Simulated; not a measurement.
Runs of the program on ZnCdO2. Symmetry: P3m1, No. 156, trigonal system. The conventional cell has a = 3.446 Å, b = 3.446 Å, c = 5.705 Å, α = 90.00°, β = 90.00°, γ = 120.00°. Cd (site symmetry 3m) is surrounded by 4 O at 2.19 to 2.24 Å. Around Zn (site symmetry 3m) lie 4 O at 1.98 to 2.07 Å. O (site symmetry 3m) has 1 Zn at 1.98 Å and 3 Cd at 2.19 Å as nearest neighbours. O (site symmetry 3m) has 3 Zn at 2.07 Å and 1 Cd at 2.24 Å as nearest neighbours. The cell comes from a database or a generator and needn't be the stable form of this composition.

```csv
task,level,cell,k mesh,cutoff (eV),points for each segment of the path,gap on the mesh (eV),pressure (GPa),largest force (eV/Å)
band structure,HSE06,as given,6 × 6 × 4,420,4,1.43,-,(a)
band structure,r2SCAN,as given,8 × 8 × 4,500,14,0.40,-5.9,0.16
relaxation of cell and atoms,HSE06,relaxed,6 × 6 × 4,420,-,(b),-,-
density of states,PBEsol,as given,8 × 8 × 4,420,-,(c),-6.4,0.12
```

Alike in all rows: potentials or basis built-in PAW; no spin polarisation; smearing fermi-dirac 0.05 eV.

Estimate the missing entries.

(a) 0.21; (b) 1.51; (c) none.

Caveats: the PAW data sets come from PBE, with cores solved anew for the run's functional, which leaves a small shift of forces and pressure; the plane-wave basis is chosen anew once the cell has moved, so the energies of steps on either side of that aren't comparable (some runs); the density of states is complete only up to the lowest level of the last band computed (some runs).

A k mesh can miss the band edges, and the runs leave out spin-orbit coupling on Cd.

Not every run made on this cell is shown here.

Cost: 4 timed runs behind this (inputs of 4 atoms) took 6.8 s to 1.7 min of wall time each, on 1 to 2 threads of various AMD EPYC, Arm Neoverse and Intel Xeon processors, plus one NVIDIA H100 GPU for 2 of the runs. Of these: r2SCAN band structure, 30 s on one thread; HSE06 band structure, 54 s on one NVIDIA H100 GPU, with 2 threads; HSE06 cell relaxation, 1.7 min on one NVIDIA H100 GPU, with 2 threads. This isn't a like-for-like benchmark. The hosts were shared with other jobs. The program was a development build.
